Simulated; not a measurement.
# HfAl2N3: one candidate of a structure search, part 3 of 3

Aim: relax a trial structure of HfAl2N3 and see where it ends.

DFT PBE, scalar-relativistic, plane waves, PAW.

## Step 4: Final relaxation

The end of the coarse run is made exact in the group found at a tolerance of 0.06 Å and reduced to its primitive cell.

input.yaml reads:

```yaml
crystal:
  lattice:
    - [-1.5252886058, 1.5252886058, 6.4113489072]
    - [1.5252886058, -1.5252886058, 6.4113489072]
    - [1.5252886058, 1.5252886058, -6.4113489072]
  atoms:
    - { symbol: Hf, position: [0.0, 0.0, 0.0] }
    - { symbol: Al, position: [0.671847473, 0.671847473, 0.0] }
    - { symbol: Al, position: [0.328152527, 0.328152527, 0.0] }
    - { symbol: "N", position: [0.1753615789, 0.1753615789, 0.0] }
    - { symbol: "N", position: [0.8246384211, 0.8246384211, 0.0] }
    - { symbol: "N", position: [0.5, 0.5, 0.0] }
basis:
  ecutwfc: 420
kpoints:
  mp_grid: { grid: [18, 18, 18] }
hamiltonian:
  xc: pbe
scf:
  occupations: { method: gaussian, width: 0.1 }
output:
  forces: true
  stress: true
  eigenvalues: true
  write_density: true
  write_potential: true
  elf: true
  volumetric_format: npy
relax:
  adjacent_minimum: "off"
  f_tol: 0.01
  max_steps: 80
  cell: { stress_tol: 0.05 }
```

Started as:

```
$ dft run input.yaml --threads 1 --pin off --max-ram 2560MiB --backend cpu --events-out ev --progress --plain --runs-dir out
```

Log:

```text
Warning: RAYON_NUM_THREADS=1 ignored (pool sized by the plan → 1); use --threads N
basis.fft_grid_basis auto: the FFT boxes are laid along the combinations [[1, -1, 0], [0, 1, 0], [1, 0, 1]] of the cell's own vectors, 4.314, 6.764 and 3.051 Å long. The dense box has 30×48×24 points. Along the cell's own vectors, as sized, it would have 48×48×48, 3.20 times as many. Of the 16 symmetry operations that the crystal satisfies within crystal.symmetry.tolerance (time reversal apart; of a slab, those that keep its plane) the dense box along the cell's own vectors carries 16, and the one as laid loses 14 of those. basis.fft_grid_basis: typed keeps the cell's own vectors: state it where this run's energies or levels are differenced outside the engine with another run's, or held beside a run that keeps those vectors. Those combinations have planes normal to reciprocal vector 3, as the cell's own vectors have. Each planar average written beside output.write_density, output.write_potential has a row for each plane of the box: 24. The volumetric files lie along those combinations, not along the cell's own vectors: a cube or XSF file states them, and fields.json those of NumPy files.
Engine: dft, aarch64-unknown-linux-gnu
Pseudopotentials: kind: paw
Pseudopotential: Hf, paw, valence charge 26, recommended cutoff 420 eV (normal), Hf.paw
Pseudopotential: Al, paw, valence charge 3, recommended cutoff 420 eV (normal), Al.paw
Pseudopotential: N, paw, valence charge 5, recommended cutoff 420 eV (normal), N.paw
Functional definition: PBE
  parameter kappa = 0.804
  parameter beta = 0.06672455060314922
  exchange = pbe_x(kappa = kappa, mu = beta*pi^2/3)
  correlation = pbe_c(beta = beta)
Crystal: 6 atoms, lattice volume = 59.664 Å³
Basis set: ecut = 420 eV, 1161 PW (Γ), FFT grids on a1−a2, a2, a1+a3, exchange–correlation on 60×96×48 points (8 copies of the dense FFT grid, shifted against one another)
Bands: 30, of which v1, the nominal top of the filled ones, is band 24 counted from 1 (23 counted from 0)
Symmetry: 16 space group operations
Space group: I4/mmm (ITA 139), of the structure as read, at distance tolerance 3.9e-5 Å
k-points: 480 of 5832
Non-local potential: Hf, projectors of the file, l = 0: 3, l = 1: 2, l = 2: 2, l = 3: 3
Non-local potential: Al, projectors of the file, l = 0: 2, l = 1: 2, l = 2: 1
Non-local potential: N, projectors of the file, l = 0: 2, l = 1: 2, l = 2: 1
PAW form: soft (Blöchl's): semilocal exchange-correlation on the pseudo side does not see the compensation charge
PAW one-centre angular grid: Hf, 590 points (default); XC on 64 Gauss nodes
PAW one-centre angular grid: Al, 110 points (default); XC on 64 Gauss nodes
PAW one-centre angular grid: N, 110 points (default); XC on 64 Gauss nodes
Initial density: superposition of atomic densities (neutral atoms: chi_scale 0, normalization atom), corrected by the library's trained network
Initial wavefunctions: pseudopotential atomic-orbital guess
Functional: x = pbe(κ = 0.804, μ = 0.2195149727645171), c = pbe(β = 0.06672455060314922)
SCF iter   1: F=—  HF=-17954.970143 eV  |F-HF|=—  |Δ(HF+E_count)|=         —  Δρ=7.88e-3  dr2=1.69e-1  ethr=1.77e-3  ⟨swp⟩=6.1  Hψ=60022  notcnv=0
preconditioner: auto → Kerker (q_TF=auto, 2.622 Å⁻¹)  [metal: Δε(μ)=0.011 eV  Ē_g=13.399 eV  σ=0.100 eV  W_gap=0.06  n_scr=20 (ndim 8)  ℏωp=30.0 eV  f_vac=0.000  D(μ)=1.07/eV (n_scr^D=2)]
SCF iter   2: F=—  HF=-17954.950291 eV  |F-HF|=—  |Δ(HF+E_count)|=   1.99e-2  Δρ=5.03e-3  dr2=8.41e-2  ethr=3.60e-4  ⟨swp⟩=1.0  Hψ=18240  notcnv=0  defer=5
SCF iter   3: F=—  HF=-17954.934182 eV  |F-HF|=—  |Δ(HF+E_count)|=   1.61e-2  Δρ=2.45e-3  dr2=1.81e-2  ethr=1.79e-4  ⟨swp⟩=2.0  Hψ=21518  notcnv=0  defer=8
SCF iter   4: F=—  HF=-17954.928107 eV  |F-HF|=—  |Δ(HF+E_count)|=   6.07e-3  Δρ=1.25e-3  dr2=2.76e-3  ethr=3.85e-5  ⟨swp⟩=2.0  Hψ=24608  notcnv=0  defer=246
SCF iter   5: F=—  HF=-17954.927531 eV  |F-HF|=—  |Δ(HF+E_count)|=   5.76e-4  Δρ=6.44e-4  dr2=3.95e-4  ethr=5.88e-6  ⟨swp⟩=2.0  Hψ=21510  notcnv=0  defer=476
SCF iter   6: F=—  HF=-17954.927358 eV  |F-HF|=—  |Δ(HF+E_count)|=   1.73e-4  Δρ=1.80e-4  dr2=3.85e-5  ethr=8.40e-7  ⟨swp⟩=2.0  Hψ=23923  notcnv=0  defer=529
SCF iter   7: F=—  HF=-17954.927327 eV  |F-HF|=—  |Δ(HF+E_count)|=   3.10e-5  Δρ=9.56e-5  dr2=6.77e-6  ethr=8.20e-8  ⟨swp⟩=2.0  Hψ=25090  notcnv=0  defer=760
SCF iter   8: F=—  HF=-17954.927325 eV  |F-HF|=—  |Δ(HF+E_count)|=   2.04e-6  Δρ=4.80e-5  dr2=1.41e-6  ethr=1.44e-8  ⟨swp⟩=2.0  Hψ=24868  notcnv=0  defer=759
SCF iter   9: F=-17954.927324 eV  HF=-17954.927324 eV  |F-HF|=2.18e-8  |Δ(HF+E_count)|=   3.62e-7  Δρ=8.81e-6  dr2=5.02e-8  ethr=2.13e-10  ⟨swp⟩=11.5  Hψ=104367  notcnv=0
SCF 1 converged in 9 iterations: F = -17954.927324 eV  dr2 = 5.02e-8
relax step   1: F+E_penalty+E_count = -17954.92732413 eV  Δ(F+E_penalty+E_count) = +0.000e0 eV  max|allowed force component| = 9.953e-3 eV/Å  Δτ_max = 0.0000 Å  P = -0.073 GPa  Ω = 59.664 Å³  (9 SCF iters, dr2 threshold 1.00e-7 eV, accepted)
Crystal: 6 atoms, lattice volume = 59.653 Å³
Initial density: handed on by an earlier stage of this run
Initial wavefunctions: those handed on with the density
iter 1 solved again at ethr=4.49e-9 eV; its pass at ethr=3.10e-3 eV (dr2=2.11e-6 eV) is discarded
SCF iter   1: F=—  HF=-17954.927411 eV  |F-HF|=—  |Δ(HF+E_count)|=         —  Δρ=7.04e-5  dr2=2.38e-6  ethr=4.49e-9  ⟨swp⟩=2.0  Hψ=71155  notcnv=0
preconditioner: auto → Kerker (q_TF=auto, 2.622 Å⁻¹)  [metal: Δε(μ)=0.002 eV  Ē_g=16.201 eV  σ=0.100 eV  W_gap=0.01  n_scr=20 (ndim 8)  ℏωp=32.3 eV  f_vac=0.000  D(μ)=1.06/eV (n_scr^D=2)]
SCF iter   2: F=—  HF=-17954.927385 eV  |F-HF|=—  |Δ(HF+E_count)|=   2.57e-5  Δρ=3.77e-5  dr2=6.93e-7  ethr=4.49e-9  ⟨swp⟩=2.0  Hψ=24453  notcnv=0
SCF iter   3: F=—  HF=-17954.927385 eV  |F-HF|=—  |Δ(HF+E_count)|=   2.05e-7  Δρ=9.26e-6  dr2=5.69e-8  ethr=1.48e-9  ⟨swp⟩=2.5  Hψ=25148  notcnv=0
SCF iter   4: F=-17954.927385 eV  HF=-17954.927385 eV  |F-HF|=1.38e-8  |Δ(HF+E_count)|=   1.17e-8  Δρ=3.43e-6  dr2=5.20e-9  ethr=1.11e-10  ⟨swp⟩=8.0  Hψ=84385  notcnv=0
SCF 2 converged in 4 iterations: F = -17954.927385 eV  dr2 = 5.20e-9
relax step   2: F+E_penalty+E_count = -17954.92738466 eV  Δ(F+E_penalty+E_count) = -6.053e-5 eV  max|allowed force component| = 6.389e-3 eV/Å  Δτ_max = 0.0004 Å  P = -0.025 GPa  Ω = 59.653 Å³  energy of the carried Pulay correction = +4.038e-5 eV  (4 SCF iters, dr2 threshold 5.21e-8 eV, accepted)
Crystal: 6 atoms, lattice volume = 59.647 Å³
iter 1 solved again at ethr=5.79e-9 eV; its pass at ethr=3.10e-3 eV (dr2=2.72e-6 eV) is discarded
SCF iter   1: F=—  HF=-17954.927449 eV  |F-HF|=—  |Δ(HF+E_count)|=         —  Δρ=8.11e-5  dr2=3.33e-6  ethr=5.79e-9  ⟨swp⟩=2.0  Hψ=71255  notcnv=0
preconditioner: auto → Kerker (q_TF=auto, 2.622 Å⁻¹)  [metal: Δε(μ)=0.003 eV  Ē_g=16.202 eV  σ=0.100 eV  W_gap=0.01  n_scr=20 (ndim 8)  ℏωp=32.3 eV  f_vac=0.000  D(μ)=1.06/eV (n_scr^D=2)]
SCF iter   2: F=—  HF=-17954.927420 eV  |F-HF|=—  |Δ(HF+E_count)|=   2.89e-5  Δρ=4.53e-5  dr2=1.19e-6  ethr=5.79e-9  ⟨swp⟩=2.0  Hψ=23322  notcnv=0
SCF iter   3: F=—  HF=-17954.927420 eV  |F-HF|=—  |Δ(HF+E_count)|=   4.01e-7  Δρ=1.07e-5  dr2=8.82e-8  ethr=2.53e-9  ⟨swp⟩=2.1  Hψ=22888  notcnv=0
SCF iter   4: F=—  HF=-17954.927420 eV  |F-HF|=—  |Δ(HF+E_count)|=   2.07e-8  Δρ=3.89e-6  dr2=1.62e-8  ethr=1.88e-10  ⟨swp⟩=2.0  Hψ=22320  notcnv=0
SCF iter   5: F=-17954.927420 eV  HF=-17954.927420 eV  |F-HF|=5.67e-9  |Δ(HF+E_count)|=   4.60e-9  Δρ=2.51e-6  dr2=6.87e-9  ethr=2.25e-11  ⟨swp⟩=6.4  Hψ=73733  notcnv=0
SCF 3 converged in 5 iterations: F = -17954.927420 eV  dr2 = 6.87e-9
relax step   3: F+E_penalty+E_count = -17954.92742002 eV  Δ(F+E_penalty+E_count) = -3.536e-5 eV  max|allowed force component| = 2.714e-3 eV/Å  Δτ_max = 0.0004 Å  P = +0.010 GPa  Ω = 59.647 Å³  energy of the carried Pulay correction = +6.330e-5 eV  (5 SCF iters, dr2 threshold 1.06e-8 eV, accepted)
Initial wavefunctions: pseudopotential atomic-orbital guess (no wavefunctions were taken with the density)
iter 1 solved again at ethr=2.54e-8 eV; its pass at ethr=3.10e-3 eV (dr2=1.19e-5 eV) is discarded
SCF iter   1: F=—  HF=-17954.927380 eV  |F-HF|=—  |Δ(HF+E_count)|=         —  Δρ=8.81e-6  dr2=3.89e-8  ethr=2.54e-8  ⟨swp⟩=3.0  Hψ=99309  notcnv=0
preconditioner: auto → Kerker (q_TF=auto, 2.622 Å⁻¹)  [metal: Δε(μ)=0.002 eV  Ē_g=16.201 eV  σ=0.100 eV  W_gap=0.01  n_scr=20 (ndim 8)  ℏωp=32.3 eV  f_vac=0.000  D(μ)=1.05/eV (n_scr^D=2)]
SCF iter   2: F=—  HF=-17954.927351 eV  |F-HF|=—  |Δ(HF+E_count)|=   2.94e-5  Δρ=3.62e-6  dr2=6.88e-9  ethr=8.28e-11  ⟨swp⟩=3.0  Hψ=28339  notcnv=0
SCF iter   3: F=—  HF=-17954.927351 eV  |F-HF|=—  |Δ(HF+E_count)|=  4.18e-10  Δρ=2.19e-6  dr2=2.60e-9  ethr=1.46e-11  ⟨swp⟩=1.2  Hψ=14500  notcnv=0
SCF iter   4: F=—  HF=-17954.927351 eV  |F-HF|=—  |Δ(HF+E_count)|=  4.55e-10  Δρ=5.92e-7  dr2=5.51e-10  ethr=5.53e-12  ⟨swp⟩=2.3  Hψ=23233  notcnv=0
SCF iter   5: F=—  HF=-17954.927351 eV  |F-HF|=—  |Δ(HF+E_count)|=  1.46e-10  Δρ=3.55e-7  dr2=1.48e-10  ethr=1.17e-12  ⟨swp⟩=2.0  Hψ=24102  notcnv=0
SCF iter   6: F=-17954.927351 eV  HF=-17954.927351 eV  |F-HF|=2.18e-11  |Δ(HF+E_count)|=  4.73e-11  Δρ=3.40e-7  dr2=5.45e-11  ethr=1.00e-12  ⟨swp⟩=5.6  Hψ=63043  notcnv=0
SCF 4 converged in 6 iterations: F = -17954.927351 eV  dr2 = 5.45e-11
relax step   4: F+E_penalty+E_count = -17954.92735105 eV  Δ(F+E_penalty+E_count) = +6.897e-5 eV  max|allowed force component| = 2.685e-3 eV/Å  Δτ_max = 0.0000 Å  P = +0.008 GPa  Ω = 59.647 Å³  stress off target by 3.28e-2 GPa  SCF on the basis re-selected at this cell (its energy is not comparable with the rows above)  (6 SCF iters)
basis re-selected at this cell: Δ(F+E_penalty+E_count) = +6.897e-5 eV, ΔP = -0.002 GPa vs the last step (what re-selecting the basis moved, of the pressure what is left beyond the Pulay correction that the steps carried, after the strain that the cell walked since its last selection, with what the two solves' SCF thresholds leave and, on support functions, any second-order correction that the steps lacked; it is no measure of the basis error at this ecutwfc). This SCF's stress stands 3.28e-2 GPa from its target on what of the cell is left free (relax.cell.stress_tol is 5.00e-2 GPa) and its largest allowed force component is 2.69e-3 eV/Å (relax.f_tol is 1.00e-2 eV/Å): within both
SCF converged after 6 iterations
Free energy (F): -17954.927351 eV
Harris-Foulkes:  -17954.927351 eV  (|F-HF|=2.18e-11)
Internal energy: -17954.922082 eV  (E = F + TS)
E sigma→0 (E₀):  -17954.924717 eV
Entropy (-TS):   -0.005269 eV (-0.878 meV/atom)
Fermi energy:    17.377746 eV
--- Per-component energies (eV) ---
  E_band       = 107.070031
  E_kinetic    = 877.632069
  E_local      = -8071.189410  (includes V_loc(G=0)·N_el)
  E_nonlocal   = -1090.246596
  E_hartree    = 3798.497856
  E_xc         = -566.372596
  E_vxc        = -562.521766  (∫ρ·V_xc dr)
  E_paw        = -8244.643242  (= ΣΔE_a)
  E_vpaw       = 1356.400206  (= ΣTr[D̂ρ^β])
  E_aug_tail   = 0.000286  (compensation charges beyond the density's cutoff)
  E_ewald      = -4658.600448
  E_smearing   = -0.005269  (= −TS)
  E_closure    = 0.000000  (closes the sum)
  Σ components = -17954.927351   (vs F -17954.927351, Δ=0.00e0)
--- Forces (eV/Å), atoms counted from 1 ---
  atom   1  Hf    -0.00000000    -0.00000000     0.00000000
  atom   2  Al    -0.00000000     0.00000000     0.00222035
  atom   3  Al     0.00000000    -0.00000000    -0.00222035
  atom   4  N      0.00000000     0.00000000    -0.00268534
  atom   5  N      0.00000000     0.00000000     0.00268534
  atom   6  N     -0.00000000    -0.00000000    -0.00000000
  max |Σ_I F_I| component: 4.34e-19 eV/Å
--- Stress (GPa, compression-positive) ---
       -0.003931       0.000000       0.000000
        0.000000      -0.003931       0.000000
       -0.000000      -0.000000       0.032829
  P = ⅓ Tr σ = 0.0083 GPa (0.083 kbar)
--- Band table (eV; the first three rows and the last of 480) ---
  k-point 0: bands = ["-45.3947", "-14.4178", "-13.9455", "-13.9455", "-1.8609", "-0.0849", "0.8549", "4.6964", "4.7081", "4.7081", "4.7489", "4.7879", "4.7984", "4.7984", "8.8902", "9.5709", "11.7488", "11.7488", "13.2266", "13.2266", "13.7632", "14.2814", "14.2862", "14.2862", "17.3061", "19.4800", "19.4800", "19.7912", "20.0896", "20.5875"]
  k-point 1: bands = ["-45.3923", "-14.4122", "-13.9747", "-13.9652", "-1.7831", "0.0101", "0.8853", "4.6992", "4.7103", "4.7137", "4.7504", "4.7869", "4.7958", "4.7974", "8.9198", "9.3506", "11.5560", "11.9172", "12.8663", "12.9128", "13.6927", "13.7473", "13.9818", "15.0323", "17.6645", "19.2889", "19.6226", "19.9857", "20.4135", "20.9698"]
  k-point 2: bands = ["-45.3856", "-14.3961", "-14.0547", "-14.0217", "-1.5592", "0.2678", "0.9705", "4.7074", "4.7162", "4.7326", "4.7549", "4.7838", "4.7884", "4.7952", "8.8959", "8.9926", "11.0625", "12.1045", "12.1785", "12.3152", "12.7709", "13.5751", "13.7291", "16.1163", "18.4376", "18.8146", "20.0261", "20.4657", "21.2456", "21.4444"]
  k-point 479: bands = ["-45.3947", "-14.4190", "-13.9455", "-13.9455", "-1.4006", "-0.7961", "0.9744", "4.6838", "4.7080", "4.7080", "4.7489", "4.7879", "4.7981", "4.7981", "8.8941", "11.2097", "11.7756", "11.8720", "11.8720", "13.2300", "13.2300", "13.9687", "13.9687", "14.2576", "18.1756", "19.4937", "19.9796", "19.9796", "20.5898", "20.6738"]
--- Relaxed structure (3 steps of the walk, 3 accepted, 1 SCFs on fresh bases) ---
  F+E_penalty+E_count = -17954.92735105 eV   max|allowed force component| = 2.685e-3 eV/Å   (the final SCF, on the basis selected at the relaxed cell)
  cell:  # Å, volume = 59.6466 Å³
    - [-1.524754151194983, 1.524754151194983, 6.4139546776207474]
    - [1.524754151194983, -1.524754151194983, 6.4139546776207474]
    - [1.524754151194983, 1.524754151194983, -6.4139546776207474]
  atoms:
    - { symbol: Hf, position: [3.1105339107272797e-36, 3.9351509376932373e-36, 3.2907614066772355e-36] }
    - { symbol: Al, position: [0.6718836401402962, 0.6718836401402962, -3.962451217902032e-36] }
    - { symbol: Al, position: [0.32811635985970394, 0.32811635985970394, -1.679554055064407e-36] }
    - { symbol: N, position: [0.17539163353331882, 0.17539163353331882, 4.741028495574484e-38] }
    - { symbol: N, position: [0.8246083664666811, 0.8246083664666811, -6.198057836237634e-36] }
    - { symbol: N, position: [0.5, 0.5, 4.45412328366505e-36] }
```

Run time: 3 min. Hardware: 1 thread of Arm Neoverse V2, shared host; peak memory 0.88 GiB.

Relaxation path:

| step | E - E(step 1) (eV/cell) | largest force component (eV/Å) | pressure (GPa) | volume (Å³) |
| --- | --- | --- | --- | --- |
| 1 | 0.0000 | 0.0100 | -0.07 | 59.66 |
| 2 | -0.0001 | 0.0064 | -0.02 | 59.65 |
| 3 | -0.0001 | 0.0027 | 0.01 | 59.65 |
| 4 | 0.0000 | 0.0027 | 0.01 | 59.65 |

Step 1 is the start. Step 4 repeats the geometry before it on a plane-wave basis chosen anew for that cell, so its energy need not be comparable with the rows above.

Lengths and angles in the start's conventional setting:

|  | before | after | change |
| --- | --- | --- | --- |
| a (Å) | 3.051 | 3.050 | 0.0 % |
| b (Å) | 3.051 | 3.050 | 0.0 % |
| c (Å) | 12.823 | 12.828 | 0.0 % |
| volume (Å³/atom) | 9.94 | 9.94 | 0.0 % |
| shortest distance (Å) | 1.959 | 1.959 | 0.0 % |
| space group (0.01 Å) | I4/mmm | I4/mmm | same |

Forces and stress were held to the start's 16 operations: a distortion of lower symmetry was not tested.

Axes a, b and c in the maps are those of this run's conventional cell (a, b, c = 3.050, 3.050, 12.828 Å).

Density in a lattice plane of the grid's cell (edges 3.05 and 12.83 Å, at 0.000 of the third edge), which holds Hf and Al and N.

Values in e/Å³, 12 rows by 6 columns:
```
 0.69  0.38  0.16  0.13  0.16  0.38
 3.61  2.10  0.41  0.16  0.41  2.11
 0.66  0.41  0.16  0.10  0.16  0.41
 0.05  0.08  0.17  0.16  0.17  0.08
 0.41  0.29  0.16  0.13  0.16  0.29
 3.54  2.33  0.48  0.24  0.48  2.33
 0.41  0.29  0.16  0.13  0.16  0.29
 0.05  0.08  0.17  0.16  0.17  0.08
 0.66  0.41  0.16  0.10  0.16  0.41
 3.61  2.11  0.41  0.16  0.41  2.10
 0.69  0.38  0.16  0.13  0.16  0.38
35.47 12.15  0.76  0.24  0.76 12.15
```
Columns run along the first of these edges and rows up along the second, over one cell in 6 and 12 even steps from the bottom left corner. Atoms in the plane (fractional): Hf at (0.00, 0.00), Al at (0.00, 0.67), Al at (0.00, 0.33), N at (0.00, 0.18), N at (0.00, 0.82), N at (0.00, 0.50).

ELF in the same plane.

Values, 12 rows by 6 columns:
```
0.21 0.15 0.12 0.15 0.12 0.15
0.05 0.73 0.60 0.16 0.60 0.73
0.85 0.64 0.17 0.06 0.18 0.64
0.05 0.02 0.19 0.16 0.19 0.02
0.66 0.50 0.22 0.15 0.22 0.50
0.00 0.76 0.56 0.18 0.56 0.76
0.66 0.50 0.22 0.15 0.22 0.50
0.05 0.02 0.19 0.16 0.19 0.02
0.85 0.64 0.18 0.06 0.17 0.64
0.05 0.73 0.60 0.16 0.60 0.73
0.21 0.15 0.12 0.15 0.12 0.15
0.74 0.82 0.25 0.18 0.25 0.82
```
Columns run along the first of these edges and rows up along the second, over one cell in 6 and 12 even steps from the bottom left corner. Atoms in the plane (fractional): Hf at (0.00, 0.00), Al at (0.00, 0.67), Al at (0.00, 0.33), N at (0.00, 0.18), N at (0.00, 0.82), N at (0.00, 0.50).

Both are smooth fields of the valence electrons: close to the nuclei they are not physical.

Outside the cores ELF peaks at 0.87 on the N–Al line, 0.7 Å from N; 0.84 in the shell around N, 0.6 Å from N.

## Step 5: Changing settings: basis.precision f64, pseudopotentials.kind nc, pseudopotentials.accuracy standard, eigensolver.kind davidson, ecutwfc left out

input.yaml reads:

```yaml
crystal:
  lattice:
    - [-1.5247541512, 1.5247541512, 6.4139546776]
    - [1.5247541512, -1.5247541512, 6.4139546776]
    - [1.5247541512, 1.5247541512, -6.4139546776]
  atoms:
    - { symbol: Hf, position: [0.0, 0.0, 0.0] }
    - { symbol: Al, position: [0.6718836401, 0.6718836401, 0.0] }
    - { symbol: Al, position: [0.3281163599, 0.3281163599, 0.0] }
    - { symbol: "N", position: [0.1753916335, 0.1753916335, 0.0] }
    - { symbol: "N", position: [0.8246083665, 0.8246083665, 0.0] }
    - { symbol: "N", position: [0.5, 0.5, 0.0] }
basis:
  precision: f64
kpoints:
  mp_grid: { grid: [18, 18, 18] }
hamiltonian:
  xc: pbe
  pseudopotentials: { kind: nc, accuracy: standard }
scf:
  occupations: { method: gaussian, width: 0.1 }
  eigensolver: { kind: davidson }
output:
  forces: true
  eigenvalues: true
  stress: true
```

Started as:

```
$ dft run input.yaml --threads 1 --pin off --max-ram 2560MiB --backend cpu --events-out ev --progress --plain --runs-dir out
```

Log, cut to the lines that bear on the results:

```text
Warning: RAYON_NUM_THREADS=1 ignored (pool sized by the plan → 1); use --threads N
[...]
Pseudopotentials: kind: nc
Pseudopotential: Hf, nc, valence charge 12, recommended cutoff 789.130201 eV (normal), Hf.nc.paw (PseudoDojo's, or run here from an input of PseudoDojo's; its table is named by hamiltonian.pseudopotentials.accuracy)
[...]
  atom   3  Al     0.00000000    -0.00000000     0.02426733
  atom   4  N      0.00000000     0.00000000    -0.05332704
  atom   5  N      0.00000000     0.00000000     0.05332704
  atom   6  N     -0.00000000     0.00000000     0.00000000
[...]
--- Stress (GPa, compression-positive) ---
       -0.540484       0.000000       0.000000
        0.000000      -0.540484       0.000000
       -0.000000      -0.000000      -0.277481
  P = ⅓ Tr σ = -0.4528 GPa (-4.528 kbar)
--- Band table (eV; the first three rows and the last of 480) ---
[... band rows left out ...]
[...]
```

Run time: 3 min. Hardware: 1 thread of Arm Neoverse V2, shared host; peak memory 1.5 GiB.

```csv
run,ending,energy change,pressure (GPa),gap (eV),force (eV/Å),cycles,time
step 4,converged,-,0.0,0.00,0.00,-,3 min
variant,converged,not comparable,-0.5,0.00,0.05,9,3 min
```

A change of potentials puts the total energy on another scale; the pressure goes from 0.0 to -0.5 GPa and the largest force goes from 0.00 to 0.05 eV/Å. The cutoff changed too.

## Step 6: Outcome

The summary covers parts 1 to 3. Changes of volume or cell count from the first structure of part 1.

```
                                                              quantity                                                                       value
                                symmetry at the end (tolerance 0.05 Å)                                                space group I4/mmm (No. 139)
                                                     conventional cell  a = 3.050 Å, b = 3.050 Å, c = 12.828 Å, α = 90.00°, β = 90.00°, γ = 90.00°
                                                                volume                                                                9.94 Å³/atom
energy over the elements (uncorrected; H, N, O, F and Cl as molecules)                                                               -1.09 eV/atom
                                                       gap on the mesh                                                                none (metal)
```

The space group I4/mmm (No. 139) is kept, and the volume per atom shrinks by 27.0 % from the first guess. A negative formation energy is needed for stability but isn't enough; other structures and compounds were not set against it here. No finished test with a distortion of lower symmetry is shown, so the end may be a saddle point. The runs treat Hf without spin-orbit coupling. The final runs have no spin polarisation, so no magnetic state was tried and one may lie lower.
